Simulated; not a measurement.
# CdS: stress in a strained cell

Aim: deform CdS (equal xy, yz and zx engineering shear strains of -2 %) and compute stress, forces and field gradients with LAPW, PAW and all-electron datasets made for the crystal.

Program: an electronic-structure code. Level of theory: DFT PBEsol, scalar-relativistic. These are calculated values, not measurements.

### Step 1. The structure to begin with

It takes space group P6_3mc (No. 186, hexagonal). The conventional cell has a = 4.135 Å, b = 4.135 Å, c = 6.749 Å, α = 90.00°, β = 90.00°, γ = 120.00°. Around Cd (site symmetry 3m) lie 4 S at 2.51 to 2.60 Å. S (site symmetry 3m) is surrounded by 4 Cd at 2.51 to 2.60 Å.

Coordinates:

```cif
data_structure
_symmetry_space_group_name_H-M 'P 1'
_symmetry_Int_Tables_number 1
_cell_length_a 4.1348
_cell_length_b 4.1348
_cell_length_c 6.7490
_cell_angle_alpha 90.000
_cell_angle_beta 90.000
_cell_angle_gamma 120.000
_cell_volume 99.93
loop_
_atom_site_label
_atom_site_type_symbol
_atom_site_fract_x
_atom_site_fract_y
_atom_site_fract_z
_atom_site_occupancy
Cd1 Cd 0.33333 0.66667 0.00000 1
Cd2 Cd 0.66667 0.33333 0.50000 1
S1 S 0.33333 0.66667 0.38500 1
S2 S 0.66667 0.33333 0.88500 1
```

Atoms are numbered in the order of the input: Cd1, Cd2, S3, S4.

### Step 2. The deformed structure

Space group P6_3mc before, P1 after.

### Step 3. All-electron LAPW

File input.yaml:

```yaml
crystal:
  lattice:
    - [4.1347992034, -0.041347992, -0.041347992]
    - [-2.1032080132, 3.6015151457, -0.0151344155]
    - [-0.06749, -0.06749, 6.749]
  atoms:
    - { symbol: Cd, position: [0.3333333333, 0.6666666667, 0.0] }
    - { symbol: Cd, position: [0.6666666667, 0.3333333333, 0.5] }
    - { symbol: S, position: [0.3333333333, 0.6666666667, 0.385] }
    - { symbol: S, position: [0.6666666667, 0.3333333333, 0.885] }
kpoints:
  mp_grid: { grid: [7, 7, 4] }
  band_path:
    path:
      - [0.0, 0.0, 0.0]
      - [0.0, 0.0, 0.5]
      - [-0.5, 0.5, 0.0]
      - [0.0, 0.0, 0.0]
      - [0.0, -0.5, 0.0]
      - [-0.5, 0.0, 0.5]
      - [0.0, 0.0, 0.0]
      - [-0.5, 0.0, 0.0]
      - [0.0, -0.5, 0.5]
    npoints: 5
scf:
  occupations: { method: fermi_dirac, width: 0.01 }
hamiltonian:
  xc: pbesol
  pseudopotentials: { kind: all_electron, lapw: { basis_error: 0.001 } }
output:
  forces: true
  stress: true
  eigenvalues: true
```

Launch:

```bash
dft run input.yaml --threads 1 --pin off --max-ram 6144MiB --backend cpu --events-out ev --progress --plain --runs-dir out
```

The program printed:

```text
LAPW: plane waves up to 8.253 Å⁻¹, error target 1.0e-3 eV per atom; small_component_spin mean_spin; S in spheres of 1.072 Å, 14 of its electrons in bands, Dirac shells []; Cd in spheres of 1.399 Å, 20 of its electrons in bands, Dirac shells []
Engine: dft
Pseudopotentials: kind: all_electron
Pseudopotential: Cd, LAPW, valence charge 20, Koelling and Harmon's equation, gaussian nucleus
Pseudopotential: S, LAPW, valence charge 14, Koelling and Harmon's equation, gaussian nucleus
Functional definition: PBEsol
  exchange = pbesol_x
  correlation = pbesol_c
Crystal: 4 atoms, lattice volume = 99.896 Å³
Basis set: ecut = 259.500875706307 eV, 965 PW (Γ), exchange–correlation at level 2
Bands: 41, of which v1, the nominal top of the filled ones, is band 34 counted from 1 (33 counted from 0)
Symmetry: 1 space group operations
Space group: P1 (ITA 1), of the structure as read, at distance tolerance 4.6e-5 Å
k-points: 99 of 196 (time reversal used)
Non-local potential: Cd, projectors of the file, none
Non-local potential: S, projectors of the file, none
Initial density: superposition of atomic densities (chi_scale 0.1, normalization cell, long waves kept (reshape's long-wave potential 0.00 eV rms))
Initial wavefunctions: plane waves of lowest kinetic energy (no species holds an atomic orbital)
Functional: x = pbesol(κ = 0.804, μ = 0.12345679012345678), c = pbesol(β = 0.046)
iter 1 solved again at ethr=3.92e-3 eV; its pass at ethr=1.00e-1 eV (dr2=2.66e0 eV) is discarded
SCF iter   1: F=—  HF=-326024.700078 eV  |F-HF|=—  |Δ(HF+E_count)|=         —  Δρ=3.64e-2  dr2=2.67e0  ethr=3.92e-3  ⟨swp⟩=2.0  Hψ=27714  notcnv=0
preconditioner: auto → Resta (q_TF=auto, 2.559 Å⁻¹)  ε∞=4.8  [insulator: Δε(μ)=1.588 eV  Ē_g=11.481 eV  σ=0.010 eV  W_gap=1.00  n_scr=30 (ndim 8)  ℏωp=22.3 eV  f_vac=0.143  D(μ)=0.00/eV (n_scr^D=0)  ε∞_Penn≈4.8]
SCF iter   2: F=—  HF=-326023.784536 eV  |F-HF|=—  |Δ(HF+E_count)|=   9.16e-1  Δρ=1.52e-2  dr2=4.14e-1  ethr=3.92e-3  ⟨swp⟩=2.9  Hψ=11935  notcnv=0
SCF iter   3: F=—  HF=-326023.694906 eV  |F-HF|=—  |Δ(HF+E_count)|=   8.96e-2  Δρ=7.85e-3  dr2=1.07e-1  ethr=6.09e-4  ⟨swp⟩=2.0  Hψ=11781  notcnv=0
iter 4 solved again at ethr=1.01e-5 eV; its pass at ethr=1.57e-4 eV (dr2=6.89e-3 eV) is discarded
SCF iter   4: F=—  HF=-326023.676600 eV  |F-HF|=—  |Δ(HF+E_count)|=         —  Δρ=2.38e-3  dr2=6.86e-3  ethr=1.01e-5  ⟨swp⟩=2.0  Hψ=20776  notcnv=0
the basis was enlarged: its passes take 70.2 KiB over the memory plan, 1 of 1 planned eigensolver slots
SCF iter   5: F=—  HF=-326023.675448 eV  |F-HF|=—  |Δ(HF+E_count)|=   1.15e-3  Δρ=7.13e-4  dr2=5.03e-4  ethr=1.01e-5  ⟨swp⟩=2.0  Hψ=11781  notcnv=0
SCF iter   6: F=—  HF=-326023.676207 eV  |F-HF|=—  |Δ(HF+E_count)|=   7.59e-4  Δρ=2.25e-4  dr2=7.28e-5  ethr=7.39e-7  ⟨swp⟩=3.0  Hψ=12271  notcnv=0
SCF iter   7: F=—  HF=-326023.676372 eV  |F-HF|=—  |Δ(HF+E_count)|=   1.66e-4  Δρ=5.09e-5  dr2=5.04e-6  ethr=1.07e-7  ⟨swp⟩=3.0  Hψ=12434  notcnv=0
SCF iter   8: F=—  HF=-326023.676387 eV  |F-HF|=—  |Δ(HF+E_count)|=   1.45e-5  Δρ=1.73e-5  dr2=6.38e-7  ethr=7.41e-9  ⟨swp⟩=3.0  Hψ=12173  notcnv=0
SCF iter   9: F=—  HF=-326023.676388 eV  |F-HF|=—  |Δ(HF+E_count)|=   8.36e-7  Δρ=4.56e-6  dr2=5.23e-8  ethr=9.38e-10  ⟨swp⟩=3.0  Hψ=12274  notcnv=0
SCF iter  10: F=-326023.676387 eV  HF=-326023.676387 eV  |F-HF|=4.25e-9  |Δ(HF+E_count)|=   1.54e-7  Δρ=2.78e-6  dr2=8.76e-9  ethr=7.69e-11  ⟨swp⟩=3.0  Hψ=12550  notcnv=0
SCF 1 converged in 10 iterations: F = -326023.676387 eV  dr2 = 8.76e-9
NSCF: frozen V_eff on 41 k-points
SCF converged after 10 iterations
Free energy (F): -326023.676387 eV
Harris-Foulkes:  -326023.676387 eV  (|F-HF|=4.25e-9)
Internal energy: -326023.676387 eV  (E = F + TS)
E sigma→0 (E₀):  -326023.676387 eV
Fermi energy:    8.101546 eV
--- Per-component energies (eV) ---
  E_band       = -3464.315952
  E_kinetic    = 340561.730074
  E_xc         = -9637.350464
  E_electrostatic = -656948.055998  (all electrons and nuclei)
  E_smearing   = -0.000000  (= −TS)
  E_closure    = 0.000000  (closes the sum)
  E_atoms      = -326010.068184  (free atoms, spherical and without spin; not in F)
  Σ components = -326023.676387   (vs F -326023.676387, Δ=0.00e0)
  Basis errors (estimates in eV, not in F): energy 4.5e-4 per atom: plane waves 4.1e-4 (2.4e-4 summed), levels above the bands 1.6e-275, relativity 1.9e-8, radial functions 3.9e-5, core shells 4.1e-7; eigenvalues (radial functions only) 1.1e-6; not estimated: angular momenta, meshes, grids; target (lapw.basis_error) 1.0e-3; muffin-tin radii S 1.072 Å, Cd 1.399 Å
--- Forces (eV/Å), atoms counted from 1 ---
  atom   1  Cd     0.20688505     0.08629164     0.25317999
  atom   2  Cd    -0.04114022     0.07859296     0.24711287
  atom   3  S      0.06492575    -0.07857230    -0.24520507
  atom   4  S     -0.23067019    -0.08631180    -0.25508764
  max |Σ_I F_I| component: 4.94e-7 eV/Å
--- Stress (GPa, compression-positive) ---
        0.214858       0.847991       0.485546
        0.847991       0.191481       0.484498
        0.485546       0.484498      -1.872125
  P = ⅓ Tr σ = -0.4886 GPa (-4.886 kbar)
--- Band table (eV; the first three rows and the last of 99) ---
  k-point 0: bands = ["-196.5574", "-196.5565", "-141.6165", "-141.6163", "-141.6149", "-141.6139", "-141.6071", "-141.6053", "-93.6427", "-93.6408", "-54.7492", "-54.7487", "-54.7446", "-54.7441", "-54.7422", "-54.7410", "-4.8057", "-4.3803", "-0.1728", "-0.1619", "-0.1044", "-0.0951", "-0.0832", "0.2810", "0.2850", "0.3751", "0.3758", "0.7249", "3.2522", "6.7990", "6.8565", "7.4764", "7.5051", "7.5834", "8.6197", "10.1368", "13.8222", "13.9969", "14.1722", "14.8638", "14.9206"]
  k-point 1: bands = ["-196.5574", "-196.5565", "-141.6165", "-141.6163", "-141.6149", "-141.6139", "-141.6071", "-141.6053", "-93.6427", "-93.6408", "-54.7491", "-54.7487", "-54.7446", "-54.7441", "-54.7422", "-54.7410", "-4.7422", "-4.4405", "-0.1660", "-0.1558", "-0.1108", "-0.1057", "-0.0466", "0.2974", "0.3004", "0.3635", "0.3649", "0.4714", "3.8453", "6.4947", "6.8971", "6.9546", "7.3968", "7.4562", "9.5141", "10.2208", "13.6509", "13.8819", "14.0709", "14.4068", "14.5961"]
  k-point 2: bands = ["-196.5574", "-196.5565", "-141.6165", "-141.6163", "-141.6149", "-141.6139", "-141.6071", "-141.6053", "-93.6427", "-93.6408", "-54.7490", "-54.7488", "-54.7446", "-54.7441", "-54.7422", "-54.7410", "-4.5917", "-4.5877", "-0.1525", "-0.1438", "-0.1275", "-0.1253", "0.1246", "0.1267", "0.3295", "0.3301", "0.3391", "0.3408", "5.0989", "5.1010", "7.1201", "7.1484", "7.1930", "7.2199", "10.2355", "10.2416", "13.5119", "13.5200", "14.0988", "14.1766", "14.3111"]
  k-point 98: bands = ["-196.5574", "-196.5565", "-141.6165", "-141.6163", "-141.6149", "-141.6139", "-141.6071", "-141.6053", "-93.6427", "-93.6408", "-54.7493", "-54.7489", "-54.7448", "-54.7443", "-54.7423", "-54.7412", "-4.4041", "-4.2600", "-0.0262", "0.0014", "0.0771", "0.0952", "0.2156", "0.2340", "0.3244", "0.3475", "0.4718", "0.8289", "3.6470", "4.1719", "5.3178", "5.5558", "6.2721", "6.7409", "11.1973", "11.9821", "12.7469", "13.3769", "14.2308", "14.6820", "15.4243"]
```

Run time: 2.5 min. Hardware: 1 thread of Arm Neoverse V2, shared host; peak memory 0.71 GiB.

Result: pressure -0.49 GPa; gap 1.04 eV, direct at Γ; largest force 0.355 eV/Å.

### Step 4. Frozen-core PAW

File input.yaml:

```yaml
crystal:
  lattice:
    - [4.1347992034, -0.041347992, -0.041347992]
    - [-2.1032080132, 3.6015151457, -0.0151344155]
    - [-0.06749, -0.06749, 6.749]
  atoms:
    - { symbol: Cd, position: [0.3333333333, 0.6666666667, 0.0] }
    - { symbol: Cd, position: [0.6666666667, 0.3333333333, 0.5] }
    - { symbol: S, position: [0.3333333333, 0.6666666667, 0.385] }
    - { symbol: S, position: [0.6666666667, 0.3333333333, 0.885] }
kpoints:
  mp_grid: { grid: [7, 7, 4] }
scf:
  occupations: { method: fermi_dirac, width: 0.01 }
hamiltonian:
  xc: pbesol
  pseudopotentials: { kind: paw }
output:
  forces: true
  stress: true
  eigenvalues: true
  efg: { contact_densities: true }
```

Launch:

```bash
dft run input.yaml --threads 1 --pin off --max-ram 6144MiB --backend cpu --events-out ev --progress --plain --runs-dir out
```

The program printed:

```text
Cd: output.efg is read without spin–orbit coupling, which moves field gradients at and beside such atoms by some per cent and up to a factor of two; PAW files take it under magnetization.noncollinear and magnetization.spin_orbit
[... 1 set-up line as earlier in the session ...]
Pseudopotentials: kind: paw
Pseudopotential: Cd, paw, valence charge 20, recommended cutoff 420 eV (normal)
Pseudopotential: S, paw, valence charge 6, recommended cutoff 420 eV (normal)
[... 3 set-up lines as earlier in the session ...]
Crystal: 4 atoms, lattice volume = 99.896 Å³
Basis set: ecut = 420 eV, 1937 PW (Γ), exchange–correlation on 60×60×96 points (8 copies of the dense FFT grid, shifted against one another)
Bands: 32, of which v1, the nominal top of the filled ones, is band 26 counted from 1 (25 counted from 0)
[... 2 set-up lines as earlier in the session ...]
k-points: 99 of 196 (time reversal used)
Non-local potential: Cd, projectors of the file, l = 0: 3, l = 1: 2, l = 2: 2, l = 3: 1
Non-local potential: S, projectors of the file, l = 0: 2, l = 1: 2, l = 2: 2
PAW form: soft (Blöchl's): semilocal exchange-correlation on the pseudo side does not see the compensation charge
PAW frozen core: Cd, regenerated for the run's functional, and the local potential with it (the file was generated under x = pbe(κ = 0.804, μ = 0.2195149727645171), c = pbe(β = 0.06672455060314922))
PAW frozen core: S, regenerated for the run's functional, and the local potential with it (the file was generated under x = pbe(κ = 0.804, μ = 0.2195149727645171), c = pbe(β = 0.06672455060314922))
PAW one-centre angular grid: Cd, 590 points (default); XC on 64 Gauss nodes
PAW one-centre angular grid: S, 110 points (default); XC on 64 Gauss nodes
Initial density: superposition of atomic densities (neutral atoms: chi_scale 0, normalization atom), corrected by the library's trained network
Initial wavefunctions: pseudopotential atomic-orbital guess
[... 1 set-up line as earlier in the session ...]
SCF iter   1: F=—  HF=-18140.432956 eV  |F-HF|=—  |Δ(HF+E_count)|=         —  Δρ=5.21e-3  dr2=3.66e-2  ethr=1.77e-3  ⟨swp⟩=6.3  Hψ=13086  notcnv=0
preconditioner: auto → Resta (q_TF=auto, 2.447 Å⁻¹)  ε∞=4.8  [insulator: Δε(μ)=0.968 eV  Ē_g=11.503 eV  σ=0.010 eV  W_gap=1.00  n_scr=22 (ndim 8)  ℏωp=22.3 eV  f_vac=0.128  D(μ)=0.00/eV (n_scr^D=0)  ε∞_Penn≈4.8]
SCF iter   2: F=—  HF=-18140.424016 eV  |F-HF|=—  |Δ(HF+E_count)|=   8.94e-3  Δρ=1.98e-3  dr2=6.24e-3  ethr=7.03e-5  ⟨swp⟩=3.0  Hψ=6132  notcnv=0  defer=168
SCF iter   3: F=—  HF=-18140.422435 eV  |F-HF|=—  |Δ(HF+E_count)|=   1.58e-3  Δρ=4.70e-4  dr2=2.60e-4  ethr=1.20e-5  ⟨swp⟩=2.0  Hψ=5090  notcnv=0  defer=69
automatic band count: iteration 3 solves 31 bands in place of 32: the levels show a gap, and the empty bands left out lie too high to hold charge; the band table lists the bands solved (type scf.n_extra_bands for more)
SCF iter   4: F=—  HF=-18140.422505 eV  |F-HF|=—  |Δ(HF+E_count)|=   7.01e-5  Δρ=2.03e-4  dr2=5.78e-5  ethr=5.00e-7  ⟨swp⟩=2.7  Hψ=4838  notcnv=0  defer=69
SCF iter   5: F=—  HF=-18140.422521 eV  |F-HF|=—  |Δ(HF+E_count)|=   1.63e-5  Δρ=5.10e-5  dr2=3.62e-6  ethr=1.11e-7  ⟨swp⟩=2.7  Hψ=5182  notcnv=0  defer=69
SCF iter   6: F=—  HF=-18140.422529 eV  |F-HF|=—  |Δ(HF+E_count)|=   7.61e-6  Δρ=1.39e-5  dr2=2.78e-7  ethr=6.96e-9  ⟨swp⟩=2.0  Hψ=4782  notcnv=0  defer=69
SCF iter   7: F=-18140.422529 eV  HF=-18140.422529 eV  |F-HF|=3.89e-8  |Δ(HF+E_count)|=   6.94e-7  Δρ=3.21e-6  dr2=1.47e-8  ethr=1.92e-10  ⟨swp⟩=7.7  Hψ=13150  notcnv=0
SCF 1 converged in 7 iterations: F = -18140.422529 eV  dr2 = 1.47e-8
SCF converged after 7 iterations
Free energy (F): -18140.422529 eV
Harris-Foulkes:  -18140.422529 eV  (|F-HF|=3.89e-8)
Internal energy: -18140.422529 eV  (E = F + TS)
E sigma→0 (E₀):  -18140.422529 eV
Fermi energy:    7.268275 eV
--- Per-component energies (eV) ---
  E_band       = -1022.013274
  E_kinetic    = 1222.264140
  E_local      = -8057.720601  (includes V_loc(G=0)·N_el)
  E_nonlocal   = 130.894897
  E_hartree    = 3693.997540
  E_xc         = -542.294563
  E_vxc        = -615.673245  (∫ρ·V_xc dr)
  E_paw        = -9196.528363  (= ΣΔE_a)
  E_vpaw       = -1089.774542  (= ΣTr[D̂ρ^β])
  E_aug_tail   = 0.000028  (compensation charges beyond the density's cutoff)
  E_ewald      = -5391.843426
  E_core_change = 0.807818  (= ΣΔE_core)
  E_smearing   = -0.000000  (= −TS)
  E_closure    = -0.000000  (closes the sum)
  Σ components = -18140.422529   (vs F -18140.422529, Δ=0.00e0)
--- Forces (eV/Å), atoms counted from 1 ---
  atom   1  Cd     0.20669019     0.08621082     0.25292016
  atom   2  Cd    -0.04110978     0.07850133     0.24685893
  atom   3  S      0.06490129    -0.07848114    -0.24493254
  atom   4  S     -0.23048086    -0.08622977    -0.25482306
  max |Σ_I F_I| component: 2.35e-5 eV/Å
--- Stress (GPa, compression-positive) ---
        0.187829       0.848650       0.486167
        0.848650       0.164382       0.485169
        0.486167       0.485169      -1.895341
  P = ⅓ Tr σ = -0.5144 GPa (-5.144 kbar)
--- PAW observables at the nuclei: V_zz in 10²¹ V/m², potentials from the cell's mean, atoms counted from 1 ---
  atom   1  Cd V_zz =    +3.234848   η = 0.8382   by run symmetry: allowed
            electrostatic potential = -7703.850759 V   contact ρ = 1034374.642943 e/Å³
  atom   2  Cd V_zz =    +3.265226   η = 0.3834   by run symmetry: allowed
            electrostatic potential = -7703.851496 V   contact ρ = 1034374.539134 e/Å³
  atom   3  S  V_zz =    -0.973082   η = 0.4170   by run symmetry: allowed
            electrostatic potential = -1633.284597 V   contact ρ = 19699.616145 e/Å³
  atom   4  S  V_zz =    -0.810305   η = 0.3954   by run symmetry: allowed
            electrostatic potential = -1633.284452 V   contact ρ = 19699.613811 e/Å³
--- Band table (eV; the first three rows and the last of 99) ---
  k-point 0: bands = ["-94.4754", "-94.4737", "-55.5814", "-55.5810", "-55.5764", "-55.5758", "-55.5740", "-55.5729", "-5.6392", "-5.2139", "-1.0041", "-0.9933", "-0.9358", "-0.9264", "-0.9143", "-0.5499", "-0.5461", "-0.4560", "-0.4552", "-0.1062", "2.4183", "5.9659", "6.0234", "6.6435", "6.6722", "6.7506", "7.7860", "9.3028", "12.9882", "13.1629", "13.3381"]
  k-point 1: bands = ["-94.4754", "-94.4737", "-55.5813", "-55.5811", "-55.5764", "-55.5758", "-55.5740", "-55.5729", "-5.5757", "-5.2740", "-0.9974", "-0.9872", "-0.9421", "-0.9370", "-0.8779", "-0.5336", "-0.5307", "-0.4676", "-0.4660", "-0.3598", "3.0116", "5.6615", "6.0640", "6.1215", "6.5638", "6.6233", "8.6806", "9.3868", "12.8170", "13.0480", "13.2369"]
  k-point 2: bands = ["-94.4754", "-94.4737", "-55.5812", "-55.5812", "-55.5764", "-55.5758", "-55.5740", "-55.5729", "-5.4253", "-5.4212", "-0.9839", "-0.9753", "-0.9588", "-0.9564", "-0.7067", "-0.7047", "-0.5013", "-0.5009", "-0.4918", "-0.4903", "4.2654", "4.2676", "6.2870", "6.3153", "6.3600", "6.3869", "9.4018", "9.4078", "12.6783", "12.6864", "13.2649"]
  k-point 98: bands = ["-94.4754", "-94.4737", "-55.5815", "-55.5812", "-55.5766", "-55.5760", "-55.5742", "-55.5730", "-5.2378", "-5.0936", "-0.8575", "-0.8298", "-0.7541", "-0.7360", "-0.6155", "-0.5973", "-0.5066", "-0.4834", "-0.3593", "-0.0021", "2.8133", "3.3383", "4.4843", "4.7224", "5.4388", "5.9079", "10.3635", "11.1480", "11.9133", "12.5429", "13.3969"]
```

Wall time 22 s (1 thread of Arm Neoverse V2, shared host); peak memory 0.48 GiB.

In short: pressure -0.51 GPa; gap on the k mesh 1.04 eV; largest force 0.354 eV/Å; Vzz Cd1 3.23 (η = 0.84), Cd2 3.27 (η = 0.38), S3 -0.97 (η = 0.42), S4 -0.81 (η = 0.40) (10²¹ V/m²).

(Continued in part 2 of 2.)
